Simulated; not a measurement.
**As2Se: convergence and cost**

The task, for As2Se: sweep the SCF method.

Computed with an electronic-structure code (DFT PBE, scalar-relativistic, plane waves, PAW, unless a step's input says otherwise).

2 further runs of the same task are left out: 2 that didn't finish.

**1. Starting point**

Symmetry: I4_1/amd, No. 141, tetragonal system. Conventional cell: a = 7.059 Å, b = 7.059 Å, c = 5.307 Å, α = 90.00°, β = 90.00°, γ = 90.00°. Around As (site symmetry 2/m) lie 2 Se at 2.66 Å and 4 As at 2.83 Å. Se (site symmetry -4m2) has 4 As at 2.66 Å as nearest neighbours.

Coordinates:

```
As Se
1.0
    -3.52942    3.52942    2.65357
     3.52942   -3.52942    2.65357
     3.52942    3.52942   -2.65357
As Se
4 2
Direct
  0.87500 0.12500 0.75000
  0.37500 0.12500 0.25000
  0.87500 0.62500 0.75000
  0.87500 0.12500 0.25000
  0.50000 0.50000 0.00000
  0.25000 0.75000 0.50000
```

The structure comes from the Materials Project (structure only); it is used as listed.

**2. The base run, which the others are set against**

The input, input.yaml:

```yaml
crystal:
  lattice:
    - [-3.529418, 3.529418, 2.653571]
    - [3.529418, -3.529418, 2.653571]
    - [3.529418, 3.529418, -2.653571]
  atoms:
    - { symbol: As, position: [0.875, 0.125, 0.75] }
    - { symbol: As, position: [0.375, 0.125, 0.25] }
    - { symbol: As, position: [0.875, 0.625, 0.75] }
    - { symbol: As, position: [0.875, 0.125, 0.25] }
    - { symbol: Se, position: [0.5, 0.5, 0.0] }
    - { symbol: Se, position: [0.25, 0.75, 0.5] }
basis:
  ecutwfc: 420
kpoints:
  mp_grid: { grid: [8, 8, 8] }
hamiltonian:
  xc: pbe
scf:
  occupations: { method: gaussian, width: 0.1 }
output:
  forces: true
  stress: true
  eigenvalues: true
  populations: true
  write_density: true
  write_potential: true
  elf: true
  volumetric_format: npy
```

It was run beforehand and gave: -5060.3696 eV/atom at zero smearing, pressure -0.08 GPa, largest force 0.000 eV/Å, no gap on the mesh, in 8 SCF cycles and 77 s.

**3. SCF method: broyden**

input.yaml, as its differences from that of step 2:

```diff
@@ -20,2 +20,6 @@
   occupations: { method: gaussian, width: 0.1 }
+  mixing: { algorithm: broyden }
+  max_iter: 120
+  lower_state_search: "off"
+  initial_density: { chi_scale: 0, normalization: atom }
 output:
@@ -24,6 +28 @@
   eigenvalues: true
-  populations: true
-  write_density: true
-  write_potential: true
-  elf: true
-  volumetric_format: npy
```

Launch:

```
dft run input.yaml --threads 1 --pin off --max-ram 2560MiB --backend cpu --events-out ev --progress --plain --runs-dir out
```

What it wrote (excerpt; [...] marks lines left out):

```text
Warning: RAYON_NUM_THREADS=1 ignored (pool sized by the plan → 1); use --threads N
[...]
Pseudopotentials: kind: paw
Pseudopotential: As, paw, valence charge 15, recommended cutoff 420 eV (normal), As.paw
Pseudopotential: Se, paw, valence charge 16, recommended cutoff 420 eV (normal), Se.paw
Functional definition: PBE
[...]
Crystal: 6 atoms, lattice volume = 132.220 Å³
Basis set: ecut = 420 eV, 2589 PW (Γ), exchange–correlation on 80×80×80 points (8 copies of the dense FFT grid, shifted against one another)
Bands: 56, of which v1, the nominal top of the filled ones, is band 46 counted from 1 (45 counted from 0)
Symmetry: 16 space group operations
Space group: I41/amd (ITA 141), of the structure as read, at distance tolerance 5.1e-5 Å
k-points: 59 of 512
[...]
SCF iter   1: F=—  HF=-30362.275169 eV  |F-HF|=—  |Δ(HF+E_count)|=         —  Δρ=1.92e-2  dr2=4.80e-1  ethr=3.10e-3  ⟨swp⟩=6.3  Hψ=11295  notcnv=0  defer=2
[...]
SCF iter   9: F=-30362.223671 eV  HF=-30362.223671 eV  |F-HF|=4.75e-8  |Δ(HF+E_count)|=   1.12e-7  Δρ=7.16e-6  dr2=5.82e-8  ethr=1.09e-10  ⟨swp⟩=8.7  Hψ=13253  notcnv=0
[...]
SCF converged after 9 iterations
Stability not checked: this state was not tested for a lower state beside it, because the mixer in use, unlike msr1, does not test its closes by its own steps (another_mixer; see scf.mixing.algorithm and scf.lower_state_search)
Free energy (F): -30362.223671 eV
[...]
E sigma→0 (E₀):  -30362.217587 eV
Entropy (-TS):   -0.012168 eV (-2.028 meV/atom)
Fermi energy:    9.952350 eV
[...]
--- Forces (eV/Å), atoms counted from 1 ---
  atom   1  As    -0.00000000    -0.00000000     0.00000000
  atom   2  As    -0.00000000     0.00000000    -0.00000000
  atom   3  As     0.00000000     0.00000000    -0.00000000
  atom   4  As     0.00000000     0.00000000     0.00000000
  atom   5  Se     0.00000000     0.00000000     0.00000000
  atom   6  Se     0.00000000     0.00000000     0.00000000
[...]
--- Stress (GPa, compression-positive) ---
        0.128871       0.000000      -0.000000
        0.000000       0.128871      -0.000000
        0.000000       0.000000      -0.498390
  P = ⅓ Tr σ = -0.0802 GPa (-0.802 kbar)
--- Band table (eV; the first three rows and the last of 59) ---
[...]
```

Run time: 47 s. Hardware: 1 thread of Intel Xeon at 2.50GHz (Skylake/Cascade Lake), shared host; peak memory 0.6 GiB.

This run gives -5060.3696 eV/atom at zero smearing, pressure -0.08 GPa and no gap on the mesh.

**4. SCF method set to msr1**

input.yaml, as its differences from that of step 3:

```diff
@@ -20,3 +20,3 @@
   occupations: { method: gaussian, width: 0.1 }
-  mixing: { algorithm: broyden }
+  mixing: { algorithm: msr1 }
   max_iter: 120
```

Launch:

```
dft run input.yaml --threads 1 --pin off --max-ram 2560MiB --backend cpu --events-out ev --progress --plain --runs-dir out
```

What it wrote (excerpt; [...] marks lines left out):

```text
Warning: RAYON_NUM_THREADS=1 ignored (pool sized by the plan → 1); use --threads N
[...]
[... 4 set-up lines as earlier in the session ...]
[...]
Crystal: 6 atoms, lattice volume = 132.220 Å³
Basis set: ecut = 420 eV, 2589 PW (Γ), exchange–correlation on 80×80×80 points (8 copies of the dense FFT grid, shifted against one another)
Bands: 56, of which v1, the nominal top of the filled ones, is band 46 counted from 1 (45 counted from 0)
[... 2 set-up lines as earlier in the session ...]
k-points: 59 of 512
[...]
SCF iter   1: F=—  HF=-30362.275177 eV  |F-HF|=—  |Δ(HF+E_count)|=         —  Δρ=1.92e-2  dr2=4.80e-1  ethr=3.10e-3  ⟨swp⟩=6.3  Hψ=11295  notcnv=0  defer=2
[...]
SCF iter   9: F=-30362.223671 eV  HF=-30362.223671 eV  |F-HF|=3.06e-9  |Δ(HF+E_count)|=   6.33e-8  Δρ=3.85e-6  dr2=2.71e-8  ethr=1.09e-10  ⟨swp⟩=8.7  Hψ=13845  notcnv=0
[...]
SCF converged after 9 iterations
Free energy (F): -30362.223671 eV
[...]
E sigma→0 (E₀):  -30362.217587 eV
Entropy (-TS):   -0.012168 eV (-2.028 meV/atom)
Fermi energy:    9.952331 eV
[...]
--- Forces (eV/Å), atoms counted from 1 ---
  atom   1  As    -0.00000000     0.00000000     0.00000000
  atom   2  As    -0.00000000     0.00000000     0.00000000
  atom   3  As     0.00000000     0.00000000    -0.00000000
  atom   4  As     0.00000000    -0.00000000     0.00000000
  atom   5  Se     0.00000000    -0.00000000     0.00000000
  atom   6  Se     0.00000000     0.00000000     0.00000000
[...]
--- Stress (GPa, compression-positive) ---
        0.128711       0.000000      -0.000000
        0.000000       0.128711      -0.000000
        0.000000       0.000000      -0.498624
  P = ⅓ Tr σ = -0.0804 GPa (-0.804 kbar)
--- Band table (eV; the first three rows and the last of 59) ---
[...]
```

Run time: 47 s. Hardware: 1 thread of Intel Xeon at 2.50GHz (Skylake/Cascade Lake), shared host; peak memory 0.6 GiB.

This run gives -5060.3696 eV/atom at zero smearing, pressure -0.08 GPa and no gap on the mesh.

**5. SCF method: direct-min**

input.yaml, as its differences from that of step 4:

```diff
@@ -20,6 +20,3 @@
   occupations: { method: gaussian, width: 0.1 }
-  mixing: { algorithm: msr1 }
-  max_iter: 120
-  lower_state_search: "off"
-  initial_density: { chi_scale: 0, normalization: atom }
+  algorithm: direct_min
 output:
```

Launch:

```
dft run input.yaml --threads 1 --pin off --max-ram 2560MiB --backend cpu --events-out ev --progress --plain --runs-dir out
```

What it wrote (excerpt; [...] marks lines left out):

```text
Warning: RAYON_NUM_THREADS=1 ignored (pool sized by the plan → 1); use --threads N
[...]
[... 4 set-up lines as earlier in the session ...]
[...]
Crystal: 6 atoms, lattice volume = 132.220 Å³
Basis set: ecut = 420 eV, 2589 PW (Γ), exchange–correlation on 80×80×80 points (8 copies of the dense FFT grid, shifted against one another)
Bands: 56, of which v1, the nominal top of the filled ones, is band 46 counted from 1 (45 counted from 0)
[... 2 set-up lines as earlier in the session ...]
k-points: 59 of 512
[...]
SCF iter   1: F=—  HF=-30362.224762 eV  |F-HF|=—  |Δ(HF+E_count)|=         —  Δρ=1.83e-3  dr2=8.56e-3  ethr=1.77e-3  ⟨swp⟩=7.3  Hψ=12556  notcnv=0
[...]
SCF converged after 5 iterations
Stability not checked: this state was not tested for a lower state beside it, because a direct minimisation reached the state, and no test of it is asked (direct_minimisation; see scf.lower_state_search)
Free energy (F): -30362.223671 eV
[...]
E sigma→0 (E₀):  -30362.217587 eV
Entropy (-TS):   -0.012168 eV (-2.028 meV/atom)
Fermi energy:    9.952277 eV
[...]
--- Forces (eV/Å), atoms counted from 1 ---
  atom   1  As    -0.00000000    -0.00000000     0.00000000
  atom   2  As    -0.00000000    -0.00000000     0.00000000
  atom   3  As     0.00000000     0.00000000    -0.00000000
  atom   4  As     0.00000000    -0.00000000     0.00000000
  atom   5  Se    -0.00000000     0.00000000     0.00000000
  atom   6  Se     0.00000000    -0.00000000     0.00000000
[...]
--- Stress (GPa, compression-positive) ---
        0.128592       0.000000       0.000000
        0.000000       0.128592       0.000000
       -0.000000      -0.000000      -0.498851
  P = ⅓ Tr σ = -0.0806 GPa (-0.806 kbar)
--- Band table (eV; the first three rows and the last of 59) ---
[...]
```

Wall time 2.2 min (1 thread of Intel Xeon at 2.50GHz (Skylake/Cascade Lake), shared host); peak memory 1.2 GiB.

This run gives -5060.3696 eV/atom at zero smearing, pressure -0.08 GPa and no gap on the mesh.

**6. SCF method set to davidson**

input.yaml, as its differences from that of step 5:

```diff
@@ -20,3 +20,3 @@
   occupations: { method: gaussian, width: 0.1 }
-  algorithm: direct_min
+  eigensolver: { kind: davidson }
 output:
```

Launch:

```
dft run input.yaml --threads 1 --pin off --max-ram 2560MiB --backend cpu --events-out ev --progress --plain --runs-dir out
```

What it wrote (excerpt; [...] marks lines left out):

```text
Warning: RAYON_NUM_THREADS=1 ignored (pool sized by the plan → 1); use --threads N
[...]
[... 4 set-up lines as earlier in the session ...]
[...]
Crystal: 6 atoms, lattice volume = 132.220 Å³
Basis set: ecut = 420 eV, 2589 PW (Γ), exchange–correlation on 80×80×80 points (8 copies of the dense FFT grid, shifted against one another)
Bands: 56, of which v1, the nominal top of the filled ones, is band 46 counted from 1 (45 counted from 0)
[... 2 set-up lines as earlier in the session ...]
k-points: 59 of 512
[...]
SCF iter   1: F=—  HF=-30362.224770 eV  |F-HF|=—  |Δ(HF+E_count)|=         —  Δρ=1.83e-3  dr2=8.56e-3  ethr=1.77e-3  ⟨swp⟩=7.3  Hψ=12556  notcnv=0
[...]
SCF converged after 7 iterations
Free energy (F): -30362.223671 eV
[...]
E sigma→0 (E₀):  -30362.217587 eV
Entropy (-TS):   -0.012168 eV (-2.028 meV/atom)
Fermi energy:    9.952276 eV
[...]
--- Forces (eV/Å), atoms counted from 1 ---
  atom   1  As    -0.00000000     0.00000000     0.00000000
  atom   2  As    -0.00000000     0.00000000     0.00000000
  atom   3  As     0.00000000     0.00000000    -0.00000000
  atom   4  As     0.00000000    -0.00000000    -0.00000000
  atom   5  Se     0.00000000     0.00000000     0.00000000
  atom   6  Se     0.00000000    -0.00000000     0.00000000
[...]
--- Stress (GPa, compression-positive) ---
        0.128727      -0.000000       0.000000
       -0.000000       0.128727      -0.000000
       -0.000000      -0.000000      -0.498554
  P = ⅓ Tr σ = -0.0804 GPa (-0.804 kbar)
--- Band table (eV; the first three rows and the last of 59) ---
[...]
```

Wall time 66 s (1 thread of Intel Xeon at 2.50GHz (Skylake/Cascade Lake), shared host); peak memory 0.58 GiB.

This run gives -5060.3696 eV/atom at zero smearing, pressure -0.08 GPa and no gap on the mesh.

**7. Summary: the SCF method**

Broyden and MSR1 are mixers and start from plain atomic densities here; direct minimisation and the Davidson eigensolver start from the program's default start, so the two pairs are not like for like.

| SCF method | converged | SCF cycles | energy above the lowest (meV/atom) | CPU time |
| --- | --- | --- | --- | --- |
| broyden | yes | 9 | 0.00 | 47 s |
| msr1 | yes | 9 | 0.00 | 47 s |
| direct-min | yes | 5 | 0.00 | 2.3 min |
| davidson | yes | 7 | 0.00 | 66 s |

CPU times come from a shared host, so they are rough.

Residual dr2 (eV) at cycles 1, 3, 5 and 9:

| SCF method | 1 | 3 | 5 | 9 |
| --- | --- | --- | --- | --- |
| broyden | 4.8e-01 | 1.1e-02 | 2.4e-04 | 5.8e-08 |
| msr1 | 4.8e-01 | 8.8e-03 | 2.0e-04 | 2.7e-08 |
| direct-min | 8.6e-03 | 6.2e-05 | 2.5e-08 | done |
| davidson | 8.6e-03 | 3.9e-04 | 7.7e-06 | done |

**8. What came out**

| quantity | value |
| --- | --- |
| fewest cycles, SCF method | 5 with direct-min |

What this shows: For the SCF method, the fewest cycles, 5, come with direct-min; the most, 9, with broyden and msr1. All converged runs end on the same energy: here the setting changes the path, not the answer.
